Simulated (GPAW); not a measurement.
# SrNbO3 (Pm-3m) in GPAW: a series of runs

One crystal, SrNbO3, is run at these levels: PBEsol; tasks: relaxation of cell and atoms.

Everything below comes from runs of GPAW 26.7.0. Logs are shortened: lines on timing, memory, paths and dates and some standing lists are left out, and cuts for length are marked. The log counts tension as positive stress, the text compression.

### Step 1. The crystal as given

It takes space group Pm-3m (No. 221, cubic). Conventional cell: a = 4.070 Å, b = 4.070 Å, c = 4.070 Å, α = 90.00°, β = 90.00°, γ = 90.00°. Nb (site symmetry m-3m) has 6 O at 2.03 Å as nearest neighbours. Around Sr (site symmetry m-3m) lie 12 O at 2.88 Å. O (site symmetry 4/mmm) has 2 Nb at 2.03 Å as nearest neighbours.

The cell comes from a database or a generator and needn't be the stable form of this composition.

### Step 2. Relaxation of cell and atoms, PBEsol, target pressure 20 GPa, at which the enthalpy is minimised

The input, run.py:

```python
from ase import Atoms
from ase.filters import FrechetCellFilter
from ase.io import write
from ase.optimize import BFGS
from ase.units import GPa
from gpaw import GPAW, PW, setup_paths

setup_paths.insert(0, '.')

atoms = Atoms(['Nb', 'Sr', 'O', 'O', 'O'],
              cell=[[4.0696897567, 0.0, 0.0],
                    [0.0, 4.0696897567, 0.0],
                    [0.0, 0.0, 4.0696897567]],
              scaled_positions=[[0.0, 0.0, 0.0],
                                [0.5, 0.5, 0.5],
                                [0.5, 0.0, 0.0],
                                [0.0, 0.0, 0.5],
                                [0.0, 0.5, 0.0]],
              pbc=True)

calc = GPAW(mode=PW(800),
            xc='PBEsol',
            kpts={'size': (6, 6, 6), 'gamma': True},
            occupations={'name': 'fermi-dirac', 'width': 0.05},
            nbands=37,
            convergence={'density': 1e-05, 'forces': 0.0001},
            maxiter=150,
            txt='gpaw.txt')
atoms.calc = calc
opt = BFGS(FrechetCellFilter(atoms, scalar_pressure=20 * GPa), trajectory='relax.traj', logfile='-')
done = opt.run(fmax=0.02, steps=60)
calc.write('gs.gpw')
write('result.traj', atoms)
print('Converged:', done)
print('Cell:', atoms.cell.cellpar().round(4))
print('Volume:', round(atoms.get_volume(), 4))
print(atoms.get_scaled_positions().round(5))
```

Potentials or basis: PAW data sets generated in the run's folder for this functional, pw.

Command:

```sh
$ gpaw-setup -f PBEsol Nb O Sr
$ OMP_NUM_THREADS=1 python run.py
```

gpaw.txt:

```text
__  _  _
 | _ |_)|_||  |
 |__||  | ||/\| - 26.7.0

Input parameters:
  mode=PW(ecut=800.0),
  convergence={'density': 1e-05, 'forces': 0.0001},
  kpts=MonkhorstPack(size=(6, 6, 6), gamma=True),
  maxiter=150,
  nbands=37,
  occupations=Occupations(name='fermi-dirac', width=0.05),
  xc=XC(name='PBEsol')

Diagonalizing LCAO Hamiltonian
Converting LCAO to pw mode
   .---------.
  /|         |
 * |         |
 | |         |
 | |   Sr    |
 O .---------.
 |O         /
 Nb---O----*

Atoms  # Å, Bohr magnetons
|   | symbol |        x |        y |        z |    initial magnetic moments |
|---|--------|----------|----------|----------|-----------------------------|
| 0 |     Nb | 0.000000 | 0.000000 | 0.000000 | ( 0.0000,  0.0000,  0.0000) |
| 1 |     Sr | 2.034845 | 2.034845 | 2.034845 | ( 0.0000,  0.0000,  0.0000) |
| 2 |      O | 2.034845 | 0.000000 | 0.000000 | ( 0.0000,  0.0000,  0.0000) |
| 3 |      O | 0.000000 | 0.000000 | 2.034845 | ( 0.0000,  0.0000,  0.0000) |
| 4 |      O | 0.000000 | 2.034845 | 0.000000 | ( 0.0000,  0.0000,  0.0000) |

Unit cell  # Å
| periodic |        x |        y |        z |  lengths |    angles |
|----------|----------|----------|----------|----------|-----------|
|      yes | 4.069690 | 0.000000 | 0.000000 | 4.069690 | 90.000000 |
|      yes | 0.000000 | 4.069690 | 0.000000 | 4.069690 | 90.000000 |
|      yes | 0.000000 | 0.000000 | 4.069690 | 4.069690 | 90.000000 |

Number of symmetries: 48
Symmetry operations  # r_c * U_cc + t_c -> r_c
|    | kind |            matrix            |
|----|------|------------------------------|
|  0 |  E   |  1, 0, 0,  0, 1, 0,  0, 0, 1 |
|  1 |  σ   |  1, 0, 0,  0, 1, 0,  0, 0,-1 |
|  2 |  σ   |  1, 0, 0,  0, 0, 1,  0, 1, 0 |
|  3 |  C4  |  1, 0, 0,  0, 0, 1,  0,-1, 0 |
|  4 |  C4  |  1, 0, 0,  0, 0,-1,  0, 1, 0 |
|  5 |  σ   |  1, 0, 0,  0, 0,-1,  0,-1, 0 |
|  6 |  σ   |  1, 0, 0,  0,-1, 0,  0, 0, 1 |
|  7 |  C2  |  1, 0, 0,  0,-1, 0,  0, 0,-1 |
|  8 |  σ   |  0, 1, 0,  1, 0, 0,  0, 0, 1 |
[... 264 lines left out ...]
Forces  # eV/Ang
|        x |        y |        z |
|----------|----------|----------|
|  0.00000 |  0.00000 |  0.00000 |  # Nb   0
|  0.00000 | -0.00000 |  0.00000 |  # Sr   1
| -0.00000 |  0.00000 |  0.00000 |  # O    2
|  0.00000 |  0.00000 | -0.00000 |  # O    3
|  0.00000 | -0.00000 |  0.00000 |  # O    4

Interpolating wave functions to new cell
   .---------.
  /|         |
 * |         |
 | |   Sr    |
 | |         |
 O .---------.
 |/         /
 Nb---O----*

Atoms  # Å, Bohr magnetons
|   | symbol |        x |        y |        z |    initial magnetic moments |
[... 293 lines left out ...]
| -0.00000 |  0.00000 |  0.00000 |  # Nb   0
|  0.00000 |  0.00000 |  0.00000 |  # Sr   1
| -0.00000 | -0.00000 |  0.00000 |  # O    2
|  0.00000 |  0.00000 | -0.00000 |  # O    3
| -0.00000 |  0.00000 |  0.00000 |  # O    4

Interpolating wave functions to new cell

              Sr
       O
         O
       Nb   O

Atoms  # Å, Bohr magnetons
|   | symbol |         x |        y |         z |    initial magnetic moments |
|---|--------|-----------|----------|-----------|-----------------------------|
| 0 |     Nb | -0.000000 | 0.000000 | -0.000000 | ( 0.0000,  0.0000,  0.0000) |
| 1 |     Sr |  1.942178 | 1.942178 |  1.942178 | ( 0.0000,  0.0000,  0.0000) |
| 2 |      O |  1.942178 | 0.000000 | -0.000000 | ( 0.0000,  0.0000,  0.0000) |
| 3 |      O | -0.000000 | 0.000000 |  1.942178 | ( 0.0000,  0.0000,  0.0000) |
| 4 |      O | -0.000000 | 1.942178 |  0.000000 | ( 0.0000,  0.0000,  0.0000) |

Unit cell  # Å
| periodic |         x |        y |        z |  lengths |    angles |
|----------|-----------|----------|----------|----------|-----------|
|      yes |  3.884355 | 0.000000 | 0.000000 | 3.884355 | 90.000000 |
|      yes | -0.000000 | 3.884355 | 0.000000 | 3.884355 | 90.000000 |
|      yes |  0.000000 | 0.000000 | 3.884355 | 3.884355 | 90.000000 |

Number of symmetries: 48
Symmetry operations  # r_c * U_cc + t_c -> r_c
|    | kind |            matrix            |
|----|------|------------------------------|
|  0 |  E   |  1, 0, 0,  0, 1, 0,  0, 0, 1 |
|  1 |  σ   |  1, 0, 0,  0, 1, 0,  0, 0,-1 |
|  2 |  σ   |  1, 0, 0,  0, 0, 1,  0, 1, 0 |
|  3 |  C4  |  1, 0, 0,  0, 0, 1,  0,-1, 0 |
|  4 |  C4  |  1, 0, 0,  0, 0,-1,  0, 1, 0 |
|  5 |  σ   |  1, 0, 0,  0, 0,-1,  0,-1, 0 |
|  6 |  σ   |  1, 0, 0,  0,-1, 0,  0, 0, 1 |
|  7 |  C2  |  1, 0, 0,  0,-1, 0,  0, 0,-1 |
|  8 |  σ   |  0, 1, 0,  1, 0, 0,  0, 0, 1 |
[... 254 lines left out ...]
No gap
No difference between direct/indirect transitions

Stress tensor  # eV/Ang^3
|         x |         y |         z |
|-----------|-----------|-----------|
| -0.138453 | -0.000000 |  0.000000 |
| -0.000000 | -0.138453 |  0.000000 |
|  0.000000 |  0.000000 | -0.138453 |

Forces  # eV/Ang
|        x |        y |        z |
|----------|----------|----------|
|  0.00000 |  0.00000 |  0.00000 |  # Nb   0
|  0.00000 |  0.00000 |  0.00000 |  # Sr   1
| -0.00000 |  0.00000 |  0.00000 |  # O    2
|  0.00000 |  0.00000 | -0.00000 |  # O    3
|  0.00000 | -0.00000 |  0.00000 |  # O    4

Interpolating wave functions to new cell

              Sr
       O
         O
       Nb   O

Atoms  # Å, Bohr magnetons
|   | symbol |         x |         y |         z |    initial magnetic moments |
|---|--------|-----------|-----------|-----------|-----------------------------|
| 0 |     Nb |  0.000000 |  0.000000 | -0.000000 | ( 0.0000,  0.0000,  0.0000) |
| 1 |     Sr |  1.947921 |  1.947921 |  1.947921 | ( 0.0000,  0.0000,  0.0000) |
| 2 |      O |  1.947921 | -0.000000 | -0.000000 | ( 0.0000,  0.0000,  0.0000) |
| 3 |      O |  0.000000 |  0.000000 |  1.947921 | ( 0.0000,  0.0000,  0.0000) |
| 4 |      O | -0.000000 |  1.947921 |  0.000000 | ( 0.0000,  0.0000,  0.0000) |

Unit cell  # Å
| periodic |         x |        y |         z |  lengths |    angles |
|----------|-----------|----------|-----------|----------|-----------|
|      yes |  3.895842 | 0.000000 | -0.000000 | 3.895842 | 90.000000 |
|      yes | -0.000000 | 3.895842 |  0.000000 | 3.895842 | 90.000000 |
|      yes |  0.000000 | 0.000000 |  3.895842 | 3.895842 | 90.000000 |

Number of symmetries: 48
Symmetry operations  # r_c * U_cc + t_c -> r_c
|    | kind |            matrix            |
|----|------|------------------------------|
|  0 |  E   |  1, 0, 0,  0, 1, 0,  0, 0, 1 |
|  1 |  σ   |  1, 0, 0,  0, 1, 0,  0, 0,-1 |
|  2 |  σ   |  1, 0, 0,  0, 0, 1,  0, 1, 0 |
|  3 |  C4  |  1, 0, 0,  0, 0, 1,  0,-1, 0 |
|  4 |  C4  |  1, 0, 0,  0, 0,-1,  0, 1, 0 |
|  5 |  σ   |  1, 0, 0,  0, 0,-1,  0,-1, 0 |
|  6 |  σ   |  1, 0, 0,  0,-1, 0,  0, 0, 1 |
|  7 |  C2  |  1, 0, 0,  0,-1, 0,  0, 0,-1 |
|  8 |  σ   |  0, 1, 0,  1, 0, 0,  0, 0, 1 |
[... 252 lines left out ...]
No gap
No difference between direct/indirect transitions

Stress tensor  # eV/Ang^3
|         x |         y |         z |
|-----------|-----------|-----------|
| -0.123317 | -0.000000 |  0.000000 |
| -0.000000 | -0.123317 |  0.000000 |
|  0.000000 |  0.000000 | -0.123317 |

Forces  # eV/Ang
|        x |        y |       z |
|----------|----------|---------|
|  0.00000 |  0.00000 | 0.00000 |  # Nb   0
| -0.00000 | -0.00000 | 0.00000 |  # Sr   1
| -0.00000 | -0.00000 | 0.00000 |  # O    2
|  0.00000 |  0.00000 | 0.00000 |  # O    3
|  0.00000 |  0.00000 | 0.00000 |  # O    4

# Writing to gs.gpw (mode='')
```

It took 3.1 min on 1 thread of Arm Neoverse V1, shared host; peak memory 0.28 GiB.

What came out:

```yaml
Free_energy: -43.6708 eV
Relaxed_volume: 11.83 Å³/atom
Relaxed_cell: a = 3.896 Å, b = 3.896 Å, c = 3.896 Å, α = 90.00°, β = 90.00°, γ = 90.00°
Space_group_after_relaxing_to_0.05_Å: Pm-3m (No. 221)
Energy_change_on_relaxing_the_enthalpy_is_what_falls: +48.5 meV/atom
Ionic_steps: 4
Pressure_after_relaxing: 19.8 GPa
Band_gap_on_the_k_mesh: none (metal or under the smearing width)
```

Step by step:
```csv
step,energy change (eV),largest force (eV/Å),pressure (GPa),volume (Å³)
1,0.0000,0.0000,-7.49,67.40
2,-0.0480,0.0000,-4.29,66.08
3,0.3113,0.0000,22.18,58.61
4,0.2427,0.0000,19.76,59.13
```

Final structure:
```xyz
5
Lattice="3.8958 0.0000 0.0000 0.0000 3.8958 0.0000 0.0000 0.0000 3.8958" Properties=species:S:1:pos:R:3 pbc="T T T"
Nb    0.0000    0.0000    0.0000
Sr    1.9479    1.9479    1.9479
O     1.9479    0.0000    0.0000
O     0.0000    0.0000    1.9479
O     0.0000    1.9479    0.0000
```

Caveat: the real-space grid changes only in steps as the cell moves; an odd number of electrons without spin polarisation forces a metal; a magnetic or distorted state may lie lower.

### Step 3. Relaxation of cell and atoms, PBEsol, target pressure 30 GPa, at which the enthalpy is minimised

Changes to run.py since step 2:

```diff
@@ -29,3 +29,3 @@
 atoms.calc = calc
-opt = BFGS(FrechetCellFilter(atoms, scalar_pressure=20 * GPa), trajectory='relax.traj', logfile='-')
+opt = BFGS(FrechetCellFilter(atoms, scalar_pressure=30 * GPa), trajectory='relax.traj', logfile='-')
 done = opt.run(fmax=0.02, steps=60)
```

Potentials or basis: PAW data sets generated in the run's folder for this functional, pw.

Command:

```sh
$ gpaw-setup -f PBEsol Nb O Sr
$ OMP_NUM_THREADS=1 python run.py
```

gpaw.txt:

```text
__  _  _
 | _ |_)|_||  |
 |__||  | ||/\| - 26.7.0

Input parameters:
  mode=PW(ecut=800.0),
  convergence={'density': 1e-05, 'forces': 0.0001},
  kpts=MonkhorstPack(size=(6, 6, 6), gamma=True),
  maxiter=150,
  nbands=37,
  occupations=Occupations(name='fermi-dirac', width=0.05),
  xc=XC(name='PBEsol')

Diagonalizing LCAO Hamiltonian
Converting LCAO to pw mode
   .---------.
  /|         |
 * |         |
 | |         |
 | |   Sr    |
 O .---------.
 |O         /
 Nb---O----*

Atoms  # Å, Bohr magnetons
|   | symbol |        x |        y |        z |    initial magnetic moments |
|---|--------|----------|----------|----------|-----------------------------|
| 0 |     Nb | 0.000000 | 0.000000 | 0.000000 | ( 0.0000,  0.0000,  0.0000) |
| 1 |     Sr | 2.034845 | 2.034845 | 2.034845 | ( 0.0000,  0.0000,  0.0000) |
| 2 |      O | 2.034845 | 0.000000 | 0.000000 | ( 0.0000,  0.0000,  0.0000) |
| 3 |      O | 0.000000 | 0.000000 | 2.034845 | ( 0.0000,  0.0000,  0.0000) |
| 4 |      O | 0.000000 | 2.034845 | 0.000000 | ( 0.0000,  0.0000,  0.0000) |

Unit cell  # Å
| periodic |        x |        y |        z |  lengths |    angles |
[... 936 lines left out ...]
|    | kind |            matrix            |
|----|------|------------------------------|
|  0 |  E   |  1, 0, 0,  0, 1, 0,  0, 0, 1 |
|  1 |  σ   |  1, 0, 0,  0, 1, 0,  0, 0,-1 |
|  2 |  σ   |  1, 0, 0,  0, 0, 1,  0, 1, 0 |
|  3 |  C4  |  1, 0, 0,  0, 0, 1,  0,-1, 0 |
|  4 |  C4  |  1, 0, 0,  0, 0,-1,  0, 1, 0 |
|  5 |  σ   |  1, 0, 0,  0, 0,-1,  0,-1, 0 |
|  6 |  σ   |  1, 0, 0,  0,-1, 0,  0, 0, 1 |
|  7 |  C2  |  1, 0, 0,  0,-1, 0,  0, 0,-1 |
|  8 |  σ   |  0, 1, 0,  1, 0, 0,  0, 0, 1 |
[... 279 lines left out ...]
Atoms  # Å, Bohr magnetons
|   | symbol |         x |         y |         z |    initial magnetic moments |
|---|--------|-----------|-----------|-----------|-----------------------------|
| 0 |     Nb | -0.000000 | -0.000000 |  0.000000 | ( 0.0000,  0.0000,  0.0000) |
| 1 |     Sr |  1.925029 |  1.925029 |  1.925029 | ( 0.0000,  0.0000,  0.0000) |
| 2 |      O |  1.925029 |  0.000000 |  0.000000 | ( 0.0000,  0.0000,  0.0000) |
| 3 |      O |  0.000000 | -0.000000 |  1.925029 | ( 0.0000,  0.0000,  0.0000) |
| 4 |      O | -0.000000 |  1.925029 | -0.000000 | ( 0.0000,  0.0000,  0.0000) |

Unit cell  # Å
| periodic |         x |         y |         z |  lengths |    angles |
|----------|-----------|-----------|-----------|----------|-----------|
|      yes |  3.850059 | -0.000000 | -0.000000 | 3.850059 | 90.000000 |
|      yes |  0.000000 |  3.850059 | -0.000000 | 3.850059 | 90.000000 |
|      yes | -0.000000 | -0.000000 |  3.850059 | 3.850059 | 90.000000 |

Number of symmetries: 48
Symmetry operations  # r_c * U_cc + t_c -> r_c
|    | kind |            matrix            |
|----|------|------------------------------|
|  0 |  E   |  1, 0, 0,  0, 1, 0,  0, 0, 1 |
|  1 |  σ   |  1, 0, 0,  0, 1, 0,  0, 0,-1 |
|  2 |  σ   |  1, 0, 0,  0, 0, 1,  0, 1, 0 |
|  3 |  C4  |  1, 0, 0,  0, 0, 1,  0,-1, 0 |
|  4 |  C4  |  1, 0, 0,  0, 0,-1,  0, 1, 0 |
|  5 |  σ   |  1, 0, 0,  0, 0,-1,  0,-1, 0 |
|  6 |  σ   |  1, 0, 0,  0,-1, 0,  0, 0, 1 |
|  7 |  C2  |  1, 0, 0,  0,-1, 0,  0, 0,-1 |
|  8 |  σ   |  0, 1, 0,  1, 0, 0,  0, 0, 1 |
[... 255 lines left out ...]
Stress tensor  # eV/Ang^3
|         x |         y |         z |
|-----------|-----------|-----------|
| -0.187175 |  0.000000 |  0.000000 |
|  0.000000 | -0.187175 | -0.000000 |
|  0.000000 | -0.000000 | -0.187175 |

Forces  # eV/Ang
|        x |        y |       z |
|----------|----------|---------|
|  0.00000 |  0.00000 | 0.00000 |  # Nb   0
|  0.00000 |  0.00000 | 0.00000 |  # Sr   1
| -0.00000 | -0.00000 | 0.00000 |  # O    2
|  0.00000 | -0.00000 | 0.00000 |  # O    3
|  0.00000 | -0.00000 | 0.00000 |  # O    4

# Writing to gs.gpw (mode='')
```

Run time: 3.7 min. Hardware: 1 thread of Arm Neoverse V1, shared host; peak memory 0.26 GiB.

Results:

* Free energy: -43.3509 eV
* Relaxed volume: 11.41 Å³/atom
* Relaxed cell: a = 3.850 Å, b = 3.850 Å, c = 3.850 Å, α = 90.00°, β = 90.00°, γ = 90.00°
* Space group after relaxing (to 0.05 Å): Pm-3m (No. 221)
* Energy change on relaxing (the enthalpy is what falls): +112.5 meV/atom
* Ionic steps: 5
* Pressure after relaxing: 30.0 GPa
* Band gap on the k mesh: none (metal or under the smearing width)

The path:
```csv
step,energy change (eV),largest force (eV/Å),pressure (GPa),volume (Å³)
1,0.0000,0.0000,-7.49,67.40
2,-0.0585,0.0000,-3.05,65.61
3,0.3726,0.0000,24.22,58.19
4,0.5909,0.0000,30.80,56.92
5,0.5623,0.0000,29.99,57.07
```

Final structure:
```
CELL_PARAMETERS angstrom
3.85006 0.00000 0.00000
0.00000 3.85006 0.00000
0.00000 0.00000 3.85006
ATOMIC_POSITIONS crystal
Nb 0.00000 0.00000 0.00000
Sr 0.50000 0.50000 0.50000
O 0.50000 0.00000 0.00000
O 0.00000 0.00000 0.50000
O 0.00000 0.50000 0.00000
```

Caveat: the real-space grid changes only in steps as the cell moves; the volume moved by over 15 % at a fixed basis, so the end points are rough; an odd number of electrons without spin polarisation forces a metal; a magnetic or distorted state may lie lower.
